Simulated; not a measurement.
# Ga2Os: a trial structure relaxed, part 2 of 2

Where does Ga2Os go from the start given, structure reported for this formula (Fddd, No. 70)?

DFT PBE, scalar-relativistic, plane waves, PAW. Earlier steps stand in the parts before.

**4. The relaxation**

input.yaml

```yaml
crystal:
  lattice:
    - [0.0, 4.1659109108, 4.39110904]
    - [2.3902467365, 0.0, 4.39110904]
    - [2.3902467365, 4.1659109108, 0.0]
  atoms:
    - { symbol: Ga, position: [0.0817788966, 0.4182211034, 0.0817788966] }
    - { symbol: Ga, position: [0.4182211034, 0.0817788966, 0.4182211034] }
    - { symbol: Ga, position: [0.1682211034, 0.8317788966, 0.1682211034] }
    - { symbol: Ga, position: [0.8317788966, 0.1682211034, 0.8317788966] }
    - { symbol: Os, position: [0.75, 0.75, 0.75] }
    - { symbol: Os, position: [0.5, 0.5, 0.5] }
basis:
  ecutwfc: 420
kpoints:
  mp_grid: { grid: [8, 8, 8] }
hamiltonian:
  xc: pbe
scf:
  occupations: { method: gaussian, width: 0.02 }
output:
  forces: true
  stress: true
  eigenvalues: true
relax:
  adjacent_minimum: "off"
  f_tol: 0.01
  max_steps: 80
  cell: { stress_tol: 0.05 }
```

Started as:

```
dft run input.yaml --threads 1 --pin off --max-ram 2560MiB --backend cpu --events-out ev --progress --plain --runs-dir out
```

The log of the run, shortened:

```text
Warning: RAYON_NUM_THREADS=1 ignored (pool sized by the plan → 1); use --threads N
[...]
Pseudopotentials: kind: paw
Pseudopotential: Ga, paw, valence charge 13, recommended cutoff 420 eV (normal), Ga.paw
Pseudopotential: Os, paw, valence charge 16, recommended cutoff 420 eV (normal), Os.paw
Functional definition: PBE
[...]
Crystal: 6 atoms, lattice volume = 87.449 Å³
Basis set: ecut = 420 eV, 1677 PW (Γ), exchange–correlation on 90×72×72 points (8 copies of the dense FFT grid, shifted against one another)
Bands: 51, of which v1, the nominal top of the filled ones, is band 42 counted from 1 (41 counted from 0)
Symmetry: 8 space group operations
Space group: Fddd (ITA 70), of the structure as read, at distance tolerance 4.4e-5 Å
k-points: 95 of 512
[...]
SCF iter   1: F=—  HF=-37902.040603 eV  |F-HF|=—  |Δ(HF+E_count)|=         —  Δρ=2.79e-3  dr2=2.30e-3  ethr=1.77e-3  ⟨swp⟩=6.0  Hψ=16355  notcnv=0
[...]
        0.000000       0.000000      -0.011204
  P = ⅓ Tr σ = -0.0235 GPa (-0.235 kbar)
--- Band table (eV; the first three rows and the last of 95) ---
[...]
--- Relaxed structure (3 steps of the walk, 3 accepted, 1 SCFs on fresh bases) ---
  F+E_penalty+E_count = -37902.04450777 eV   max|allowed force component| = 2.479e-3 eV/Å   (the final SCF, on the basis selected at the relaxed cell)
  cell:  # Å, volume = 87.3477 Å³
    - [0.0, 4.1693733162414315, 4.388418578810736]
    - [2.3869459971658893, 0.0, 4.388418578810736]
    - [2.3869459971658893, 4.1693733162414315, 0.0]
  atoms:
    - { symbol: Ga, position: [0.0824215005616954, 0.4175784994383046, 0.0824215005616954] }
    - { symbol: Ga, position: [0.41757849943830455, 0.08242150056169545, 0.4175784994383045] }
    - { symbol: Ga, position: [0.1675784994383046, 0.8324215005616954, 0.1675784994383046] }
    - { symbol: Ga, position: [0.8324215005616953, 0.16757849943830472, 0.8324215005616953] }
    - { symbol: Os, position: [0.7499999999999998, 0.7500000000000002, 0.75] }
    - { symbol: Os, position: [0.49999999999999994, 0.5, 0.5] }
```

Run time: 87 s. Hardware: 1 thread of Arm Neoverse V2, shared host; peak memory 0.6 GiB.

Step by step:

```csv
step,E - E(step 1) (eV/cell),largest force component (eV/Å),pressure (GPa),volume (Å³)
1,0.0000,0.0340,-0.22,87.45
2,-0.0005,0.0153,0.09,87.29
3,-0.0006,0.0025,-0.02,87.35
4,-0.0005,0.0025,-0.02,87.35
```

Step 1 is the start. Step 4 repeats the geometry before it on a plane-wave basis chosen anew for that cell, so its energy need not be comparable with the rows above.

Lengths and angles in the start's conventional setting:

|  | before | after | change |
| --- | --- | --- | --- |
| a (Å) | 4.780 | 4.774 | -0.1 % |
| b (Å) | 8.332 | 8.339 | +0.1 % |
| c (Å) | 8.782 | 8.777 | -0.1 % |
| volume (Å³/atom) | 14.57 | 14.56 | -0.1 % |
| shortest distance (Å) | 2.591 | 2.591 | 0.0 % |
| space group (0.01 Å) | Fddd | Fddd | same |

The run keeps the 8 symmetry operations of the start, so it could not have lowered the symmetry.

**5. Variant: basis.precision f64, chi_scale 0.3, eigensolver.kind davidson**

input.yaml

```yaml
crystal:
  lattice:
    - [0.0, 4.1693733162, 4.3884185788]
    - [2.3869459972, 0.0, 4.3884185788]
    - [2.3869459972, 4.1693733162, 0.0]
  atoms:
    - { symbol: Ga, position: [0.0824215006, 0.4175784994, 0.0824215006] }
    - { symbol: Ga, position: [0.4175784994, 0.0824215006, 0.4175784994] }
    - { symbol: Ga, position: [0.1675784994, 0.8324215006, 0.1675784994] }
    - { symbol: Ga, position: [0.8324215006, 0.1675784994, 0.8324215006] }
    - { symbol: Os, position: [0.75, 0.75, 0.75] }
    - { symbol: Os, position: [0.5, 0.5, 0.5] }
basis:
  ecutwfc: 420
  precision: f64
kpoints:
  mp_grid: { grid: [8, 8, 8] }
hamiltonian:
  xc: pbe
scf:
  occupations: { method: gaussian, width: 0.02 }
  initial_density: { chi_scale: 0.3 }
  eigensolver: { kind: davidson }
output:
  forces: true
  eigenvalues: true
  stress: true
```

Started as:

```
dft run input.yaml --threads 1 --pin off --max-ram 2560MiB --backend cpu --events-out ev --progress --plain --runs-dir out
```

The log of the run, shortened:

```text
Warning: RAYON_NUM_THREADS=1 ignored (pool sized by the plan → 1); use --threads N
[...]
Pseudopotentials: kind: paw
Pseudopotential: Ga, paw, valence charge 13, recommended cutoff 420 eV (normal), Ga.paw
Pseudopotential: Os, paw, valence charge 16, recommended cutoff 420 eV (normal), Os.paw
Functional definition: PBE
[...]
Crystal: 6 atoms, lattice volume = 87.348 Å³
Basis set: ecut = 420 eV, 1677 PW (Γ), exchange–correlation on 90×72×72 points (8 copies of the dense FFT grid, shifted against one another)
Bands: 51, of which v1, the nominal top of the filled ones, is band 42 counted from 1 (41 counted from 0)
Symmetry: 8 space group operations
Space group: Fddd (ITA 70), of the structure as read, at distance tolerance 4.4e-5 Å
k-points: 95 of 512
[...]
SCF iter   1: F=—  HF=-37908.122426 eV  |F-HF|=—  |Δ(HF+E_count)|=         —  Δρ=1.39e-1  dr2=2.89e1  ethr=1.00e-1  ⟨swp⟩=4.9  Hψ=13317  notcnv=0
[...]
SCF iter   9: F=-37902.044508 eV  HF=-37902.044508 eV  |F-HF|=4.65e-8  |Δ(HF+E_count)|=   1.27e-6  Δρ=1.08e-5  dr2=6.62e-8  ethr=6.45e-9  ⟨swp⟩=3.0  Hψ=10665  notcnv=0
[...]
SCF converged after 9 iterations
Free energy (F): -37902.044508 eV
[...]
E sigma→0 (E₀):  -37902.044508 eV
Fermi energy:    17.209887 eV
[...]
--- Forces (eV/Å), atoms counted from 1 ---
  atom   1  Ga     0.00000000    -0.00252719     0.00000000
  atom   2  Ga     0.00000000     0.00252719     0.00000000
  atom   3  Ga     0.00000000     0.00252719     0.00000000
  atom   4  Ga     0.00000000    -0.00252719     0.00000000
  atom   5  Os     0.00000000     0.00000000     0.00000000
  atom   6  Os    -0.00000000     0.00000000     0.00000000
[...]
--- Stress (GPa, compression-positive) ---
       -0.038863       0.000000       0.000000
        0.000000      -0.020742       0.000000
        0.000000       0.000000      -0.011399
  P = ⅓ Tr σ = -0.0237 GPa (-0.237 kbar)
--- Band table (eV; the first three rows and the last of 95) ---
[...]
```

Run time: 38 s. Hardware: 1 thread of Arm Neoverse V2, shared host; peak memory 0.52 GiB.

| run | ending | energy change | pressure (GPa) | gap (eV) | force (eV/Å) | cycles | time |
| --- | --- | --- | --- | --- | --- | --- | --- |
| step 4 | converged | 0 | 0.0 | 0.71 | 0.00 | - | 87 s |
| variant | converged | 0.0 meV/atom | 0.0 | 0.71 | 0.00 | 9 | 38 s |

Same state: the changed arithmetic precision, start and solver leaves the energy within 0.5 meV/atom.

**6. Results**

What follows sums up all 2 parts. Changes of volume or cell count from the first structure of part 1.

Formation energies count from the elements, computed with the same settings in runs not shown here.

```
                          quantity                                                                      value
               cell (conventional)  a = 4.774 Å, b = 8.339 Å, c = 8.777 Å, α = 90.00°, β = 90.00°, γ = 90.00°
                       space group                                                              Fddd (No. 70)
                            volume                                                              14.56 Å³/atom
                   gap on the mesh                                                                    0.71 eV
formation energy from the elements                                                             -0.145 eV/atom
```

**Reading.** The space group stayed Fddd, and from the first guess the volume went from 14.24 to 14.56 Å³/atom. With -0.15 eV/atom it lies under the elements, which doesn't yet make it stable against other compounds of them. These runs have no spin-orbit coupling; with Os it would split and shift bands.

These are semilocal Kohn-Sham gaps, which aren't the measured quantity. Such gaps usually fall short of the measured ones.
